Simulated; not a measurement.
# Pd2PtS3: from a guess to a relaxed structure, part 2 of 3

The task: take a trial cell of Pd2PtS3 to zero force and stress.

DFT PBE, scalar-relativistic, plane waves, PAW. Earlier steps stand in the parts before.

### Step 4. Coarse relaxation

File input.yaml:

```yaml
crystal:
  lattice:
    - [2.85798371, 1.65005766, 4.45209887]
    - [-2.85798371, 1.65005766, 4.45209887]
    - [0.0, -3.30011532, 4.45209887]
  atoms:
    - { symbol: Pd, position: [0.62775701, 0.62775701, 0.62775701] }
    - { symbol: Pd, position: [0.37224299, 0.37224299, 0.37224299] }
    - { symbol: Pt, position: [0.0, 0.0, 0.0] }
    - { symbol: S, position: [0.0, 0.5, 0.0] }
    - { symbol: S, position: [0.5, 0.0, 0.0] }
    - { symbol: S, position: [0.0, 0.0, 0.5] }
basis:
  ecutwfc: 420
kpoints:
  mp_grid: { grid: [6, 6, 6] }
hamiltonian:
  xc: pbe
scf:
  occupations: { method: gaussian, width: 0.1 }
  lower_state_search: "off"
output:
  forces: true
  stress: true
  eigenvalues: true
relax:
  adjacent_minimum: "off"
  f_tol: 0.04
  max_steps: 70
  cell: { stress_tol: 0.4 }
```

Started as:

```console
> dft run input.yaml --threads 1 --pin off --max-ram 2560MiB --backend cpu --events-out ev --progress --plain --runs-dir out
```

Log:

```text
Warning: RAYON_NUM_THREADS=1 ignored (pool sized by the plan → 1); use --threads N
Engine: dft, aarch64-unknown-linux-gnu
Pseudopotentials: kind: paw
Pseudopotential: Pd, paw, valence charge 18, recommended cutoff 420 eV (normal), Pd.paw
Pseudopotential: Pt, paw, valence charge 18, recommended cutoff 420 eV (normal), Pt.paw
Pseudopotential: S, paw, valence charge 6, recommended cutoff 420 eV (normal), S.paw
Functional definition: PBE
  parameter kappa = 0.804
  parameter beta = 0.06672455060314922
  exchange = pbe_x(kappa = kappa, mu = beta*pi^2/3)
  correlation = pbe_c(beta = beta)
Crystal: 6 atoms, lattice volume = 125.972 Å³
Basis set: ecut = 420 eV, 2499 PW (Γ), exchange–correlation on 80×80×80 points (8 copies of the dense FFT grid, shifted against one another)
Bands: 44, of which v1, the nominal top of the filled ones, is band 36 counted from 1 (35 counted from 0)
Symmetry: 12 space group operations
Space group: R-3m (ITA 166), of the structure as read, at distance tolerance 5.0e-5 Å
k-points: 32 of 216
Non-local potential: Pd, projectors of the file, l = 0: 2, l = 1: 2, l = 2: 2, l = 3: 1
Non-local potential: Pt, projectors of the file, l = 0: 3, l = 1: 2, l = 2: 2, l = 3: 1
Non-local potential: S, projectors of the file, l = 0: 2, l = 1: 2, l = 2: 2
PAW form: soft (Blöchl's): semilocal exchange-correlation on the pseudo side does not see the compensation charge
PAW one-centre angular grid: Pd, 590 points (default); XC on 64 Gauss nodes
PAW one-centre angular grid: Pt, 590 points (default); XC on 64 Gauss nodes
PAW one-centre angular grid: S, 110 points (default); XC on 64 Gauss nodes
Initial density: superposition of atomic densities (neutral atoms: chi_scale 0, normalization atom), corrected by the library's trained network
Initial wavefunctions: pseudopotential atomic-orbital guess
Functional: x = pbe(κ = 0.804, μ = 0.2195149727645171), c = pbe(β = 0.06672455060314922)
SCF iter   1: F=—  HF=-29169.597107 eV  |F-HF|=—  |Δ(HF+E_count)|=         —  Δρ=9.75e-3  dr2=2.29e-1  ethr=1.77e-3  ⟨swp⟩=6.3  Hψ=5438  notcnv=0
preconditioner: auto → Kerker (q_TF=auto, 2.485 Å⁻¹)  [metal: Δε(μ)=0.037 eV  Ē_g=6.052 eV  σ=0.100 eV  W_gap=0.21  n_scr=26 (ndim 8)  ℏωp=22.9 eV  f_vac=0.000  D(μ)=8.54/eV (n_scr^D=94)]
SCF iter   2: F=—  HF=-29169.579953 eV  |F-HF|=—  |Δ(HF+E_count)|=   1.72e-2  Δρ=4.62e-3  dr2=5.90e-2  ethr=3.18e-4  ⟨swp⟩=1.0  Hψ=1664  notcnv=0
SCF iter   3: F=—  HF=-29169.572903 eV  |F-HF|=—  |Δ(HF+E_count)|=   7.05e-3  Δρ=8.41e-4  dr2=2.55e-3  ethr=8.19e-5  ⟨swp⟩=1.0  Hψ=1338  notcnv=0
SCF iter   4: F=—  HF=-29169.572589 eV  |F-HF|=—  |Δ(HF+E_count)|=   3.15e-4  Δρ=2.52e-4  dr2=1.11e-4  ethr=3.54e-6  ⟨swp⟩=1.2  Hψ=1344  notcnv=0
SCF iter   5: F=—  HF=-29169.572576 eV  |F-HF|=—  |Δ(HF+E_count)|=   1.21e-5  Δρ=6.06e-5  dr2=5.52e-6  ethr=1.54e-7  ⟨swp⟩=2.1  Hψ=2021  notcnv=0
SCF iter   6: F=—  HF=-29169.572578 eV  |F-HF|=—  |Δ(HF+E_count)|=   1.87e-6  Δρ=1.69e-5  dr2=4.71e-7  ethr=7.66e-9  ⟨swp⟩=2.7  Hψ=2093  notcnv=0
SCF iter   7: F=-29169.572578 eV  HF=-29169.572578 eV  |F-HF|=7.42e-10  |Δ(HF+E_count)|=   6.63e-8  Δρ=4.02e-6  dr2=2.66e-8  ethr=1.39e-10  ⟨swp⟩=8.2  Hψ=5300  notcnv=0
SCF 1 converged in 7 iterations: F = -29169.572578 eV  dr2 = 2.66e-8
relax step   1: F+E_penalty+E_count = -29169.57257838 eV  Δ(F+E_penalty+E_count) = +0.000e0 eV  max|allowed force component| = 3.685e-1 eV/Å  Δτ_max = 0.0000 Å  P = -15.365 GPa  Ω = 125.972 Å³  (7 SCF iters, dr2 threshold 1.00e-7 eV, accepted)
Crystal: 6 atoms, lattice volume = 112.489 Å³
Basis set: ecut = 420 eV, 2169 PW (Γ), exchange–correlation on 80×80×80 points (8 copies of the dense FFT grid, shifted against one another)
Initial density: handed on by an earlier stage of this run
Initial wavefunctions: those handed on with the density
iter 1 solved again at ethr=2.15e-4 eV; its pass at ethr=3.10e-3 eV (dr2=1.55e-1 eV) is discarded
SCF iter   1: F=—  HF=-29170.846263 eV  |F-HF|=—  |Δ(HF+E_count)|=         —  Δρ=9.44e-3  dr2=1.63e-1  ethr=2.15e-4  ⟨swp⟩=1.0  Hψ=6278  notcnv=0
preconditioner: auto → Kerker (q_TF=auto, 2.533 Å⁻¹)  [metal: Δε(μ)=0.008 eV  Ē_g=6.565 eV  σ=0.100 eV  W_gap=0.04  n_scr=26 (ndim 8)  ℏωp=24.3 eV  f_vac=0.000  D(μ)=7.66/eV (n_scr^D=76)]
SCF iter   2: F=—  HF=-29170.829771 eV  |F-HF|=—  |Δ(HF+E_count)|=   1.65e-2  Δρ=4.18e-3  dr2=3.66e-2  ethr=2.15e-4  ⟨swp⟩=1.0  Hψ=1408  notcnv=0
SCF iter   3: F=—  HF=-29170.825568 eV  |F-HF|=—  |Δ(HF+E_count)|=   4.20e-3  Δρ=8.79e-4  dr2=1.26e-3  ethr=5.08e-5  ⟨swp⟩=1.0  Hψ=1408  notcnv=0
SCF iter   4: F=—  HF=-29170.825639 eV  |F-HF|=—  |Δ(HF+E_count)|=   7.14e-5  Δρ=1.98e-4  dr2=2.56e-5  ethr=1.75e-6  ⟨swp⟩=2.6  Hψ=1959  notcnv=0
SCF iter   5: F=—  HF=-29170.825678 eV  |F-HF|=—  |Δ(HF+E_count)|=   3.84e-5  Δρ=4.55e-5  dr2=2.49e-6  ethr=3.56e-8  ⟨swp⟩=2.4  Hψ=2232  notcnv=0
SCF iter   6: F=-29170.825679 eV  HF=-29170.825679 eV  |F-HF|=1.01e-7  |Δ(HF+E_count)|=   8.72e-7  Δρ=1.07e-5  dr2=2.14e-7  ethr=8.33e-10  ⟨swp⟩=5.1  Hψ=5376  notcnv=0
SCF 2 converged in 6 iterations: F = -29170.825679 eV  dr2 = 2.14e-7
relax step   2: F+E_penalty+E_count = -29170.82567851 eV  Δ(F+E_penalty+E_count) = -1.253e0 eV  max|allowed force component| = 4.797e-1 eV/Å  Δτ_max = 0.0271 Å  P = -11.559 GPa  Ω = 112.489 Å³  energy of the carried Pulay correction = +2.172e-3 eV  (6 SCF iters, dr2 threshold 6.00e-7 eV, accepted)
Crystal: 6 atoms, lattice volume = 102.045 Å³
Basis set: ecut = 420 eV, 2005 PW (Γ), exchange–correlation on 80×80×80 points (8 copies of the dense FFT grid, shifted against one another)
iter 1 solved again at ethr=3.55e-4 eV; its pass at ethr=3.10e-3 eV (dr2=2.56e-1 eV) is discarded
SCF iter   1: F=—  HF=-29171.579838 eV  |F-HF|=—  |Δ(HF+E_count)|=         —  Δρ=1.25e-2  dr2=2.62e-1  ethr=3.55e-4  ⟨swp⟩=1.1  Hψ=6331  notcnv=0
preconditioner: auto → Kerker (q_TF=auto, 2.574 Å⁻¹)  [metal: Δε(μ)=0.027 eV  Ē_g=7.153 eV  σ=0.100 eV  W_gap=0.15  n_scr=26 (ndim 8)  ℏωp=25.5 eV  f_vac=0.000  D(μ)=5.96/eV (n_scr^D=58)]
SCF iter   2: F=—  HF=-29171.552881 eV  |F-HF|=—  |Δ(HF+E_count)|=   2.70e-2  Δρ=5.73e-3  dr2=6.62e-2  ethr=3.55e-4  ⟨swp⟩=1.0  Hψ=1408  notcnv=0
SCF iter   3: F=—  HF=-29171.543869 eV  |F-HF|=—  |Δ(HF+E_count)|=   9.01e-3  Δρ=1.08e-3  dr2=2.50e-3  ethr=9.20e-5  ⟨swp⟩=1.0  Hψ=1408  notcnv=0
SCF iter   4: F=—  HF=-29171.543654 eV  |F-HF|=—  |Δ(HF+E_count)|=   2.15e-4  Δρ=2.67e-4  dr2=5.47e-5  ethr=3.47e-6  ⟨swp⟩=2.0  Hψ=1837  notcnv=0
SCF iter   5: F=—  HF=-29171.543685 eV  |F-HF|=—  |Δ(HF+E_count)|=   3.13e-5  Δρ=5.77e-5  dr2=4.99e-6  ethr=7.59e-8  ⟨swp⟩=2.7  Hψ=2400  notcnv=0
SCF iter   6: F=-29171.543685 eV  HF=-29171.543685 eV  |F-HF|=7.62e-9  |Δ(HF+E_count)|=   1.41e-8  Δρ=1.49e-5  dr2=2.32e-7  ethr=8.33e-10  ⟨swp⟩=5.2  Hψ=5447  notcnv=0
SCF 3 converged in 6 iterations: F = -29171.543685 eV  dr2 = 2.32e-7
relax step   3: F+E_penalty+E_count = -29171.54368542 eV  Δ(F+E_penalty+E_count) = -7.180e-1 eV  max|allowed force component| = 6.228e-1 eV/Å  Δτ_max = 0.0623 Å  P = -4.391 GPa  Ω = 102.045 Å³  energy of the carried Pulay correction = +4.032e-3 eV  (6 SCF iters, dr2 threshold 6.00e-7 eV, accepted)
[... from here on, the SCF cycles and remarks between the steps are left out ...]
relax step   4: F+E_penalty+E_count = -29171.92371042 eV  Δ(F+E_penalty+E_count) = -3.800e-1 eV  max|allowed force component| = 5.527e-1 eV/Å  Δτ_max = 0.1952 Å  P = +4.869 GPa  Ω = 96.383 Å³  energy of the carried Pulay correction = +5.114e-3 eV  (7 SCF iters, dr2 threshold 6.00e-7 eV, accepted)
relax step   5: F+E_penalty+E_count = -29172.15309961 eV  Δ(F+E_penalty+E_count) = -2.294e-1 eV  max|allowed force component| = 8.331e-2 eV/Å  Δτ_max = 0.1966 Å  P = +6.370 GPa  Ω = 98.594 Å³  energy of the carried Pulay correction = +4.685e-3 eV  (7 SCF iters, dr2 threshold 6.00e-7 eV, accepted)
relax step   6: F+E_penalty+E_count = -29172.41747991 eV  Δ(F+E_penalty+E_count) = -2.644e-1 eV  max|allowed force component| = 1.230e-1 eV/Å  Δτ_max = 0.1952 Å  P = +1.141 GPa  Ω = 108.211 Å³  energy of the carried Pulay correction = +2.914e-3 eV  (8 SCF iters, dr2 threshold 6.00e-7 eV, accepted)
relax step   7: F+E_penalty+E_count = -29172.58314613 eV  Δ(F+E_penalty+E_count) = -1.657e-1 eV  max|allowed force component| = 1.134e-1 eV/Å  Δτ_max = 0.0284 Å  P = -0.095 GPa  Ω = 112.718 Å³  energy of the carried Pulay correction = +2.133e-3 eV  (6 SCF iters, dr2 threshold 6.00e-7 eV, accepted)
relax step   8: F+E_penalty+E_count = -29172.81488875 eV  Δ(F+E_penalty+E_count) = -2.317e-1 eV  max|allowed force component| = 1.681e-1 eV/Å  Δτ_max = 0.0138 Å  P = -0.137 GPa  Ω = 115.489 Å³  energy of the carried Pulay correction = +1.668e-3 eV  (7 SCF iters, dr2 threshold 6.00e-7 eV, accepted)
relax step   9: F+E_penalty+E_count = -29172.98369604 eV  Δ(F+E_penalty+E_count) = -1.688e-1 eV  max|allowed force component| = 1.827e-1 eV/Å  Δτ_max = 0.0462 Å  P = +0.139 GPa  Ω = 115.361 Å³  energy of the carried Pulay correction = +1.689e-3 eV  (7 SCF iters, dr2 threshold 6.00e-7 eV, accepted)
relax step  10: F+E_penalty+E_count = -29173.03916595 eV  Δ(F+E_penalty+E_count) = -5.547e-2 eV  max|allowed force component| = 8.328e-2 eV/Å  Δτ_max = 0.1046 Å  P = +0.072 GPa  Ω = 113.772 Å³  energy of the carried Pulay correction = +1.955e-3 eV  (7 SCF iters, dr2 threshold 6.00e-7 eV, accepted)
relax step  11: F+E_penalty+E_count = -29173.04316280 eV  Δ(F+E_penalty+E_count) = -3.997e-3 eV  max|allowed force component| = 5.007e-2 eV/Å  Δτ_max = 0.0271 Å  P = -0.499 GPa  Ω = 113.739 Å³  energy of the carried Pulay correction = +1.961e-3 eV  (6 SCF iters, dr2 threshold 6.00e-7 eV, accepted)
relax step  12: F+E_penalty+E_count = -29173.04401986 eV  Δ(F+E_penalty+E_count) = -8.571e-4 eV  max|allowed force component| = 3.396e-3 eV/Å  Δτ_max = 0.0019 Å  P = +0.155 GPa  Ω = 113.056 Å³  energy of the carried Pulay correction = +2.076e-3 eV  (6 SCF iters, dr2 threshold 6.00e-7 eV, accepted)
relax step  13: F+E_penalty+E_count = -29173.09431516 eV  Δ(F+E_penalty+E_count) = -5.030e-2 eV  max|allowed force component| = 4.577e-3 eV/Å  Δτ_max = 0.0000 Å  P = +1.061 GPa  Ω = 113.056 Å³  stress off target by 1.52e0 GPa  SCF on the basis re-selected at this cell (its energy is not comparable with the rows above)  (6 SCF iters)
relax step  14: F+E_penalty+E_count = -29173.11918634 eV  Δ(F+E_penalty+E_count) = -2.487e-2 eV  max|allowed force component| = 1.911e-2 eV/Å  Δτ_max = 0.0290 Å  P = +0.515 GPa  Ω = 114.814 Å³  energy of the carried Pulay correction = -3.350e-4 eV  (6 SCF iters, dr2 threshold 6.00e-7 eV, accepted)
relax step  15: F+E_penalty+E_count = -29173.12531480 eV  Δ(F+E_penalty+E_count) = -6.128e-3 eV  max|allowed force component| = 7.026e-3 eV/Å  Δτ_max = 0.0121 Å  P = +0.032 GPa  Ω = 116.058 Å³  energy of the carried Pulay correction = -5.623e-4 eV  (6 SCF iters, dr2 threshold 6.00e-7 eV, accepted)
iter 1 solved again at ethr=1.16e-7 eV; its pass at ethr=3.10e-3 eV (dr2=8.32e-5 eV) is discarded
SCF iter   1: F=—  HF=-29173.125082 eV  |F-HF|=—  |Δ(HF+E_count)|=         —  Δρ=1.90e-4  dr2=2.06e-6  ethr=1.16e-7  ⟨swp⟩=3.0  Hψ=9196  notcnv=0
preconditioner: auto → Kerker (q_TF=auto, 2.520 Å⁻¹)  [metal: Δε(μ)=0.008 eV  Ē_g=7.961 eV  σ=0.100 eV  W_gap=0.05  n_scr=26 (ndim 8)  ℏωp=23.9 eV  f_vac=0.000  D(μ)=4.40/eV (n_scr^D=32)]
SCF iter   2: F=—  HF=-29173.125643 eV  |F-HF|=—  |Δ(HF+E_count)|=   5.62e-4  Δρ=9.49e-5  dr2=4.60e-7  ethr=2.86e-9  ⟨swp⟩=2.4  Hψ=2572  notcnv=0
SCF iter   3: F=—  HF=-29173.125739 eV  |F-HF|=—  |Δ(HF+E_count)|=   9.61e-5  Δρ=7.47e-6  dr2=1.47e-8  ethr=6.38e-10  ⟨swp⟩=2.0  Hψ=2257  notcnv=0
iter 4 did not close the SCF: its close was put off for the readings that it lacked (scf_convergence_deferred on its scf_iter line)
SCF iter   4: F=-29173.125740 eV  HF=-29173.125740 eV  |F-HF|=1.15e-9  |Δ(HF+E_count)|=   4.73e-7  Δρ=1.06e-6  dr2=2.11e-9  ethr=2.04e-11  ⟨swp⟩=2.0  Hψ=2027  notcnv=0
iter 5 did not close the SCF: its close was put off for the readings that it lacked (scf_convergence_deferred on its scf_iter line)
SCF iter   5: F=-29173.125740 eV  HF=-29173.125740 eV  |F-HF|=3.24e-10  |Δ(HF+E_count)|=   1.35e-9  Δρ=4.49e-7  dr2=3.17e-10  ethr=2.93e-12  ⟨swp⟩=2.2  Hψ=1906  notcnv=0
SCF iter   6: F=-29173.125740 eV  HF=-29173.125740 eV  |F-HF|=0.00e0  |Δ(HF+E_count)|=  3.60e-10  Δρ=1.13e-7  dr2=1.14e-11  ethr=1.00e-12  ⟨swp⟩=2.2  Hψ=4216  notcnv=0
SCF 16 converged in 6 iterations: F = -29173.125740 eV  dr2 = 1.14e-11
relax step  16: F+E_penalty+E_count = -29173.12573971 eV  Δ(F+E_penalty+E_count) = -4.249e-4 eV  max|allowed force component| = 6.838e-3 eV/Å  Δτ_max = 0.0000 Å  P = +0.030 GPa  Ω = 116.058 Å³  stress off target by 4.09e-2 GPa  SCF on the basis re-selected at this cell (its energy is not comparable with the rows above)  (6 SCF iters)
basis re-selected at this cell: Δ(F+E_penalty+E_count) = -4.249e-4 eV, ΔP = -0.002 GPa vs the last step (what re-selecting the basis moved, of the pressure what is left beyond the Pulay correction that the steps carried, after the strain that the cell walked since its last selection, with what the two solves' SCF thresholds leave and, on support functions, any second-order correction that the steps lacked; it is no measure of the basis error at this ecutwfc). This SCF's stress stands 4.09e-2 GPa from its target on what of the cell is left free (relax.cell.stress_tol is 4.00e-1 GPa) and its largest allowed force component is 6.84e-3 eV/Å (relax.f_tol is 4.00e-2 eV/Å): within both
SCF converged after 6 iterations
Free energy (F): -29173.125740 eV
Harris-Foulkes:  -29173.125740 eV  (|F-HF|=0.00e0)
Internal energy: -29173.103723 eV  (E = F + TS)
E sigma→0 (E₀):  -29173.114731 eV
Entropy (-TS):   -0.022017 eV (-3.669 meV/atom)
Fermi energy:    10.837775 eV
--- Per-component energies (eV) ---
  E_band       = -883.122700
  E_kinetic    = 1983.680399
  E_local      = -8230.433526  (includes V_loc(G=0)·N_el)
  E_nonlocal   = 725.153605
  E_hartree    = 3293.327937
  E_xc         = -885.867272
  E_vxc        = -982.248972  (∫ρ·V_xc dr)
  E_paw        = -18757.983966  (= ΣΔE_a)
  E_vpaw       = -965.930579  (= ΣTr[D̂ρ^β])
  E_aug_tail   = 0.000639  (compensation charges beyond the density's cutoff)
  E_ewald      = -7300.981539
  E_smearing   = -0.022017  (= −TS)
  E_closure    = 0.000000  (closes the sum)
  Σ components = -29173.125740   (vs F -29173.125740, Δ=0.00e0)
--- Forces (eV/Å), atoms counted from 1 ---
  atom   1  Pd     0.00000000    -0.00000000    -0.00683769
  atom   2  Pd     0.00000000     0.00000000     0.00683769
  atom   3  Pt     0.00000000     0.00000000    -0.00000000
  atom   4  S     -0.00000000     0.00000000     0.00000000
  atom   5  S      0.00000000     0.00000000     0.00000000
  atom   6  S     -0.00000000     0.00000000     0.00000000
  max |Σ_I F_I| component: 3.94e-30 eV/Å
--- Stress (GPa, compression-positive) ---
        0.024409      -0.000000      -0.000000
       -0.000000       0.024409       0.000000
        0.000000       0.000000       0.040888
  P = ⅓ Tr σ = 0.0299 GPa (0.299 kbar)
--- Band table (eV; the first three rows and the last of 32) ---
  k-point 0: bands = ["-87.9201", "-73.3824", "-73.3797", "-42.2769", "-42.1301", "-42.1301", "-39.2063", "-39.1661", "-39.1177", "-39.1177", "-39.1163", "-39.1163", "-3.5578", "-2.1011", "-2.1011", "4.8570", "5.6908", "5.6908", "5.9811", "5.9811", "6.1956", "7.2539", "7.2539", "7.9075", "7.9928", "7.9928", "8.5804", "8.5804", "8.6223", "8.7756", "8.7756", "9.3265", "9.3265", "9.4636", "10.2914", "10.3023", "10.3023", "10.4415", "11.4445", "11.4445", "12.9111", "16.0248", "16.0248", "17.9693"]
  k-point 1: bands = ["-87.9201", "-73.3823", "-73.3797", "-42.2769", "-42.1301", "-42.1301", "-39.2060", "-39.1664", "-39.1182", "-39.1177", "-39.1162", "-39.1158", "-3.4619", "-2.1163", "-2.1022", "4.6877", "5.4333", "5.7529", "5.7811", "6.0046", "6.3973", "7.0475", "7.1880", "7.3977", "7.9684", "8.0868", "8.4847", "8.5501", "8.6138", "8.7435", "8.9877", "9.3592", "9.5174", "9.7093", "10.0726", "10.3822", "10.4625", "11.0468", "11.3083", "11.3738", "13.6895", "16.0084", "16.4674", "17.8378"]
  k-point 2: bands = ["-87.9201", "-73.3823", "-73.3797", "-42.2770", "-42.1303", "-42.1301", "-39.2054", "-39.1670", "-39.1188", "-39.1178", "-39.1162", "-39.1153", "-3.2390", "-2.1719", "-2.1043", "4.1681", "5.2389", "5.5292", "5.9269", "6.0563", "6.5369", "6.6485", "6.7680", "7.5098", "7.9509", "7.9828", "8.3118", "8.4960", "8.6804", "8.7883", "9.0887", "9.3847", "9.4137", "9.9976", "10.0080", "10.6038", "10.7576", "10.9617", "11.3566", "12.3068", "15.4183", "15.6098", "17.3797", "18.1884"]
  k-point 31: bands = ["-87.9200", "-73.3823", "-73.3798", "-42.2773", "-42.1304", "-42.1304", "-39.2055", "-39.1671", "-39.1194", "-39.1194", "-39.1147", "-39.1147", "-2.2560", "-2.0616", "-2.0616", "2.6925", "4.3494", "4.3494", "4.5224", "5.3074", "5.3074", "6.8683", "6.8683", "7.6980", "8.1113", "8.5271", "8.5271", "8.5470", "8.5470", "9.0086", "9.0086", "9.7758", "9.7758", "10.5025", "10.5122", "11.2265", "11.8784", "11.8784", "14.5889", "14.5889", "16.2392", "16.4461", "16.4461", "18.5181"]
--- Relaxed structure (14 steps of the walk, 14 accepted, 2 SCFs on fresh bases) ---
  F+E_penalty+E_count = -29173.12573971 eV   max|allowed force component| = 6.838e-3 eV/Å   (the final SCF, on the basis selected at the relaxed cell)
  cell:  # Å, volume = 116.0581 Å³
    - [3.3820992936373067, 1.9526559376075425, 2.9289501756105056]
    - [-3.3820992936373067, 1.9526559376075425, 2.9289501756105056]
    - [-9.059640383903946e-17, -3.905311875215085, 2.9289501756105056]
  atoms:
    - { symbol: Pd, position: [0.6711701461380069, 0.6711701461380069, 0.6711701461380069] }
    - { symbol: Pd, position: [0.32882985386199326, 0.32882985386199326, 0.32882985386199326] }
    - { symbol: Pt, position: [6.710496345598532e-19, 6.710496345598529e-19, 6.710496345598529e-19] }
    - { symbol: S, position: [0.0, 0.5, 2.7755575615628914e-17] }
    - { symbol: S, position: [0.5, 0.0, 2.7755575615628914e-17] }
    - { symbol: S, position: [2.7755575615628914e-17, 2.7755575615628914e-17, 0.5] }
```

Run time: 2.9 min. Hardware: 1 thread of Arm Neoverse V2, shared host; peak memory 0.47 GiB.

The steps of the relaxation:

```
step  energy from step 1 (eV/cell)  largest force component (eV/Å)  pressure (GPa)  volume (Å³)
   1                        0.0000                          0.3685          -15.36       125.97
   2                       -1.2531                          0.4797          -11.56       112.49
   3                       -1.9711                          0.6228           -4.39       102.04
   4                       -2.3511                          0.5527            4.87        96.38
   5                       -2.5805                          0.0833            6.37        98.59
   6                       -2.8449                          0.1230            1.14       108.21
   7                       -3.0106                          0.1134           -0.09       112.72
   8                       -3.2423                          0.1681           -0.14       115.49
   9                       -3.4111                          0.1827            0.14       115.36
  10                       -3.4666                          0.0833            0.07       113.77
  11                       -3.4706                          0.0501           -0.50       113.74
  12                       -3.4714                          0.0034            0.15       113.06
  13                       -3.5217                          0.0046            1.06       113.06
  14                       -3.5466                          0.0191            0.52       114.81
  15                       -3.5527                          0.0070            0.03       116.06
  16                       -3.5532                          0.0068            0.03       116.06
```

Step 1 is the start. Steps 13, 16 each repeat the geometry before them on a plane-wave basis chosen anew, so the energy can jump there without any move.

Lengths and angles in the start's conventional setting:

|  | before | after | change |
| --- | --- | --- | --- |
| a (Å) | 5.716 | 6.764 | +18.3 % |
| b (Å) | 5.716 | 6.764 | +18.3 % |
| c (Å) | 13.356 | 8.787 | -34.2 % |
| volume (Å³/atom) | 21.00 | 19.34 | -7.9 % |
| shortest distance (Å) | 2.771 | 2.417 | -12.8 % |
| space group (0.01 Å) | R-3m | R-3m | same |

Forces and stress were held to the start's 12 operations: a distortion of lower symmetry was not tested.

[end of part 2 of 3]
